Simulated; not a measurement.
**C₂H₆AlFO: single points with varied inputs**

Aim: run C₂H₆AlFO under a spread of inputs, and see what each costs and gives.

The runs use an electronic-structure code, Gaussian basis; the settings change from run to run.

## Step 1: The molecule

The geometry comes from an earlier relaxation with PBE0-D4 in a triple-zeta def2 set; it is a stationary point, not always the lowest conformer.

11 atoms, charge 0, spin multiplicity 1.

Atoms are counted from 1 here; the program's logs count them from 0.

Bond lengths: C1–C2 1.496 Å, C1–H6 1.091 Å, C1–H7 1.092 Å, C1–H8 1.098 Å, C2–O3 1.489 Å, C2–F4 1.367 Å, C2–Al5 1.972 Å, O3–Al5 1.975 Å, O3–H9 0.965 Å, Al5–H10 1.580 Å, Al5–H11 1.588 Å. Angles: C2–C1–H6 109.3°, C2–C1–H7 110.9°, C2–C1–H8 111.0°, H6–C1–H7 108.0°, H6–C1–H8 107.9°, H7–C1–H8 109.7°, C1–C2–O3 110.2°, C1–C2–F4 109.0°, C1–C2–Al5 125.4°, O3–C2–F4 106.1°, O3–C2–Al5 67.9°, F4–C2–Al5 124.3°, C2–O3–Al5 67.7°, C2–O3–H9 113.9°, Al5–O3–H9 138.0°, C2–Al5–O3 44.3°, C2–Al5–H10 121.3°, C2–Al5–H11 114.6° and more.

## Step 2: SPW92/6-31++G**

This run has finite nuclei, the search for lower states set to off.

in.yaml

```yaml
crystal:
  periodic: [false, false, false]
  atoms:
    - {symbol: C, position_ang: [-1.007236, -0.558145, 0.828655]}
    - {symbol: C, position_ang: [-0.278763, 0.512432, 0.080198]}
    - {symbol: O, position_ang: [1.180978, 0.435291, 0.362462]}
    - {symbol: F, position_ang: [-0.690376, 1.733136, 0.537885]}
    - {symbol: Al, position_ang: [0.779649, 0.240707, -1.561014]}
    - {symbol: H, position_ang: [-2.075908, -0.474276, 0.627302]}
    - {symbol: H, position_ang: [-0.680138, -1.548996, 0.508035]}
    - {symbol: H, position_ang: [-0.857550, -0.452211, 1.911678]}
    - {symbol: H, position_ang: [1.405820, -0.133112, 1.109040]}
    - {symbol: H, position_ang: [1.362728, 1.463322, -2.374103]}
    - {symbol: H, position_ang: [0.926195, -1.275047, -2.009540]}
basis:
  gaussian: {orbitals: "6-31++G**", nuclear_model: gaussian}
hamiltonian: {xc: {name: SPW92}}
scf: {lower_state_search: off}
output: {forces: true}
```

Run with:

```
dft run in.yaml --threads 4 --pin off --events-out ev --progress --plain --max-ram 10444MiB
```

What it wrote, shortened:

```text
Functional definition: SPW92
  name "SPW92"
  cite "Dirac, Proc. Camb. Phil. Soc. 26, 376 (1930) doi:10.1017/S0305004100016108"
  cite "Slater, Phys. Rev. 81, 385 (1951) doi:10.1103/PhysRev.81.385"
  cite "Perdew & Wang, Phys. Rev. B 45, 13244 (1992) doi:10.1103/PhysRevB.45.13244"
[...]
1297 factors; their error is unknown
[...]
mean field -13451.01641304 eV, -494.3157357527 hartree, gradient 9.4e-6 eV, S^2 0.000000; 0 other end points of the search recorded, 0 dependent functions left out
[...]
reference -13451.01648902 eV, -494.3157385449 hartree; 24, 24 occupied and 111, 111 virtual orbitals, 1297 factors
Total energy: -13451.01648902 eV, -494.3157385449 hartree
Atom 0 at    -1.007236    -0.558145     0.828655 Å, force     0.339556     0.404088    -0.288956 eV/Å
Atom 1 at    -0.278763     0.512432     0.080198 Å, force     0.028428    -0.252209     0.125678 eV/Å
Atom 2 at     1.180978     0.435291     0.362462 Å, force    -0.342310     0.517409    -0.596801 eV/Å
Atom 3 at    -0.690376     1.733136     0.537885 Å, force    -0.047037     0.172131     0.052014 eV/Å
Atom 4 at     0.779649     0.240707    -1.561014 Å, force    -0.073087     0.022336    -0.134405 eV/Å
Atom 5 at    -2.075908    -0.474276     0.627302 Å, force    -0.417704     0.020426    -0.076725 eV/Å
Atom 6 at    -0.680138    -1.548996     0.508035 Å, force     0.113957    -0.389693    -0.151610 eV/Å
Atom 7 at    -0.857550    -0.452211     1.911678 Å, force     0.053067     0.063266     0.427323 eV/Å
Atom 8 at     1.405820    -0.133112     1.109040 Å, force     0.254335    -0.523836     0.709795 eV/Å
Atom 9 at     1.362728     1.463322    -2.374103 Å, force     0.079434     0.157924    -0.060788 eV/Å
Atom 10 at     0.926195    -1.275047    -2.009540 Å, force     0.011361    -0.191842    -0.005525 eV/Å
Dipole moment:    -0.021546    -0.485574     0.406237 e Å
Checks for a lower state left out: stability, starts, cluster_reference, orbital_swaps, neighbouring_geometries, increment
```

It took 0.95 s on 4 threads of Arm Neoverse V1, shared host.

Largest force 0.918 eV/Å, dipole 3.04 D.

## Step 3: wB97X-V/def2-TZVPD

This run has unrestricted orbitals, density fitting with cc-pVTZ-jkfit.

Edit in.yaml of step 2 so:

```diff
@@ -15,5 +15,5 @@
 basis:
-  gaussian: {orbitals: "6-31++G**", nuclear_model: gaussian}
-hamiltonian: {xc: {name: SPW92}}
-scf: {lower_state_search: off}
+  gaussian: {orbitals: def2-TZVPD, fitting: {mean_field: cc-pVTZ-jkfit}}
+magnetization: {spin_polarized: true, initial_magnetization: 0}
+hamiltonian: {xc: {name: wB97X-V}}
 output: {forces: true}
```

Launched as before.

What it wrote, shortened:

```text
Functional definition: wB97X-V
  name "wB97X-V"
  cite "Mardirossian & Head-Gordon, Phys. Chem. Chem. Phys. 16, 9904 (2014) doi:10.1039/C3CP54374A"
  cite "Becke, J. Chem. Phys. 107, 8554 (1997) doi:10.1063/1.475007"
  cite "Vydrov & Van Voorhis, J. Chem. Phys. 133, 244103 (2010) doi:10.1063/1.3521275"
[...]
      + integral(e_c_pw_opposite_spin*poly(b97_u_opposite, cos0, cos1)) + vv10(b, c)
617 factors; integrals over basis functions are off by at most 8.3e-1 eV
617 factors; integrals over basis functions are off by at most 5.4e-4 eV
[...]
mean field -13532.07757287 eV, -497.2946784312 hartree, gradient 7.1e-5 eV, S^2 0.000000; 0 other end points of the search recorded, 0 dependent functions left out
[...]
reference -13532.07757000 eV, -497.2946783260 hartree; 24, 24 occupied and 227, 227 virtual orbitals, 617 factors
Total energy: -13532.07757000 eV, -497.2946783260 hartree
[...]
Atom 1 at    -0.278763     0.512432     0.080198 Å, force     0.013314    -0.126083    -0.333553 eV/Å
Atom 2 at     1.180978     0.435291     0.362462 Å, force     0.161530     0.007997     0.067316 eV/Å
Atom 3 at    -0.690376     1.733136     0.537885 Å, force    -0.097059     0.309206     0.126756 eV/Å
Atom 4 at     0.779649     0.240707    -1.561014 Å, force     0.034184     0.005402    -0.071485 eV/Å
Atom 5 at    -2.075908    -0.474276     0.627302 Å, force    -0.041008     0.010079    -0.015132 eV/Å
Atom 6 at    -0.680138    -1.548996     0.508035 Å, force     0.024468    -0.050717    -0.016486 eV/Å
Atom 7 at    -0.857550    -0.452211     1.911678 Å, force     0.014115     0.005547     0.034821 eV/Å
Atom 8 at     1.405820    -0.133112     1.109040 Å, force     0.029733    -0.029186     0.043290 eV/Å
Atom 9 at     1.362728     1.463322    -2.374103 Å, force    -0.020953    -0.025041     0.012694 eV/Å
Atom 10 at     0.926195    -1.275047    -2.009540 Å, force    -0.008307     0.027263     0.004495 eV/Å
Dipole moment:    -0.008575    -0.469754     0.377598 e Å
```

It took 17 s on 4 threads of Arm Neoverse V1, shared host; peak memory 1 GiB.

Largest force 0.357 eV/Å, dipole 2.90 D, ⟨S²⟩ 0.000.

## Step 4: revPBE0/x2c-TZVPPall

Options: charge -1, multiplicity 2, atoms shaken by 0.03 Å, D3(BJ) dispersion.

in.yaml

```yaml
crystal:
  periodic: [false, false, false]
  atoms:
    - {symbol: C, position_ang: [-1.025527, -0.557654, 0.833408]}
    - {symbol: C, position_ang: [-0.265576, 0.476970, 0.067187]}
    - {symbol: O, position_ang: [1.180178, 0.404912, 0.376823]}
    - {symbol: F, position_ang: [-0.679476, 1.718457, 0.524028]}
    - {symbol: Al, position_ang: [0.776246, 0.287451, -1.514683]}
    - {symbol: H, position_ang: [-2.104381, -0.482166, 0.570575]}
    - {symbol: H, position_ang: [-0.673633, -1.503516, 0.543546]}
    - {symbol: H, position_ang: [-0.847704, -0.489938, 1.888307]}
    - {symbol: H, position_ang: [1.415107, -0.126372, 1.127987]}
    - {symbol: H, position_ang: [1.376829, 1.458479, -2.371986]}
    - {symbol: H, position_ang: [0.912581, -1.295890, -2.060055]}
basis:
  gaussian: {orbitals: x2c-TZVPPall}
total_charge: -1
magnetization: {spin_polarized: true, initial_magnetization: 1}
hamiltonian: {xc: {name: revPBE0}, dispersion: d3bj}
output: {forces: true}
```

The command is unchanged.

What it wrote, shortened:

```text
Functional definition: revPBE0
  name "revPBE0"
  cite "Zhang & Yang, Phys. Rev. Lett. 80, 890 (1998) doi:10.1103/PhysRevLett.80.890"
  cite "Adamo & Barone, J. Chem. Phys. 110, 6158 (1999) doi:10.1063/1.478522"
  cite "Perdew, Burke & Ernzerhof, Phys. Rev. Lett. 77, 3865 (1996) doi:10.1103/PhysRevLett.77.3865"
[...]
1307 factors; their error is unknown
[...]
mean field -13545.98641530 eV, -497.8058189630 hartree, gradient 4.9e-5 eV, S^2 0.754687; 2 other end points of the search recorded, 0 dependent functions left out
[...]
reference -13545.98646295 eV, -497.8058207141 hartree; 25, 24 occupied and 225, 226 virtual orbitals, 1307 factors
Total energy: -13546.42508465 eV, -497.8219397641 hartree
Relativity: scalar
Atom 0 at    -1.025527    -0.557654     0.833408 Å, force    -0.962218     0.777855    -0.803820 eV/Å
Atom 1 at    -0.265576     0.476970     0.067187 Å, force    -0.073515     0.399064     1.041574 eV/Å
Atom 2 at     1.180178     0.404912     0.376823 Å, force    -0.580852     1.132445    -0.650179 eV/Å
Atom 3 at    -0.679476     1.718457     0.524028 Å, force    -0.342715     0.482264     0.274146 eV/Å
Atom 4 at     0.776246     0.287451    -1.514683 Å, force     0.297175    -1.469742    -2.437407 eV/Å
Atom 5 at    -2.104381    -0.482166     0.570575 Å, force     0.619295    -0.037742     0.394510 eV/Å
Atom 6 at    -0.673633    -1.503516     0.543546 Å, force     0.362714    -1.477935    -0.596678 eV/Å
Atom 7 at    -0.847704    -0.489938     1.888307 Å, force    -0.108642     0.377121     0.912699 eV/Å
Atom 8 at     1.415107    -0.126372     1.127987 Å, force     0.621419    -1.150103     1.612981 eV/Å
Atom 9 at     1.376829     1.458479    -2.371986 Å, force     0.172821     0.384334    -0.044356 eV/Å
Atom 10 at     0.912581    -1.295890    -2.060055 Å, force    -0.005482     0.582440     0.296530 eV/Å
Dipole moment:    -0.673716    -0.056556     1.254925 e Å
```

Run time: 10 s. Hardware: 4 threads of Arm Neoverse V1, shared host; peak memory 0.83 GiB.

Largest force 2.862 eV/Å, ⟨S²⟩ 0.755.

## Step 5: B2PLYP/def2-mTZVP

in.yaml

```yaml
crystal:
  periodic: [false, false, false]
  atoms:
    - {symbol: C, position_ang: [-1.007236, -0.558145, 0.828655]}
    - {symbol: C, position_ang: [-0.278763, 0.512432, 0.080198]}
    - {symbol: O, position_ang: [1.180978, 0.435291, 0.362462]}
    - {symbol: F, position_ang: [-0.690376, 1.733136, 0.537885]}
    - {symbol: Al, position_ang: [0.779649, 0.240707, -1.561014]}
    - {symbol: H, position_ang: [-2.075908, -0.474276, 0.627302]}
    - {symbol: H, position_ang: [-0.680138, -1.548996, 0.508035]}
    - {symbol: H, position_ang: [-0.857550, -0.452211, 1.911678]}
    - {symbol: H, position_ang: [1.405820, -0.133112, 1.109040]}
    - {symbol: H, position_ang: [1.362728, 1.463322, -2.374103]}
    - {symbol: H, position_ang: [0.926195, -1.275047, -2.009540]}
basis:
  gaussian: {orbitals: def2-mTZVP}
hamiltonian: {xc: {name: B2PLYP}}
output: {forces: true}
```

The command is unchanged.

What it wrote, shortened:

```text
Functional definition: B2PLYP
  name "B2PLYP"
  cite "Grimme, J. Chem. Phys. 124, 034108 (2006) doi:10.1063/1.2148954"
  cite "Becke, Phys. Rev. A 38, 3098 (1988) doi:10.1103/PhysRevA.38.3098"
  cite "Lee, Yang & Parr, Phys. Rev. B 37, 785 (1988) doi:10.1103/PhysRevB.37.785"
[...]
1120 factors; integrals over basis functions are off by at most 1.1e-3 eV
[...]
mean field -13518.52161931 eV, -496.7965063267 hartree, gradient 5.9e-6 eV, S^2 0.000000; 0 other end points of the search recorded, 0 dependent functions left out
9 core orbitals not correlated: weight in the atoms' cores, before any rotation towards them, 1.000 or more for the frozen orbitals, at most 0.000 for the correlated occupied ones
reference -13518.52179955 eV, -496.7965129501 hartree; 15, 15 occupied and 97, 97 virtual orbitals, 1120 factors
second order -24.08283368 eV of doubles, -0.00000000 eV of singles
[...]
Atom 1 at    -0.278763     0.512432     0.080198 Å, force    -0.171954    -0.436453    -0.317031 eV/Å
Atom 2 at     1.180978     0.435291     0.362462 Å, force     0.345418     0.210413    -0.034984 eV/Å
Atom 3 at    -0.690376     1.733136     0.537885 Å, force    -0.220198     0.601152     0.212994 eV/Å
Atom 4 at     0.779649     0.240707    -1.561014 Å, force     0.093828    -0.045375    -0.243514 eV/Å
Atom 5 at    -2.075908    -0.474276     0.627302 Å, force     0.075992    -0.009140     0.024980 eV/Å
Atom 6 at    -0.680138    -1.548996     0.508035 Å, force    -0.032190     0.077838     0.044685 eV/Å
Atom 7 at    -0.857550    -0.452211     1.911678 Å, force    -0.013527    -0.012344    -0.081216 eV/Å
Atom 8 at     1.405820    -0.133112     1.109040 Å, force     0.098926    -0.225908     0.245549 eV/Å
Atom 9 at     1.362728     1.463322    -2.374103 Å, force    -0.031048    -0.044533     0.026636 eV/Å
Atom 10 at     0.926195    -1.275047    -2.009540 Å, force    -0.015978     0.063339     0.002122 eV/Å
Dipole moment:    -0.012397    -0.474418     0.373036 e Å
```

Run time: 5 s. Hardware: 4 threads of Arm Neoverse V1, shared host; peak memory 0.32 GiB.

Largest force 0.675 eV/Å, dipole 2.90 D.

(Part 1 of 2 ends here.)
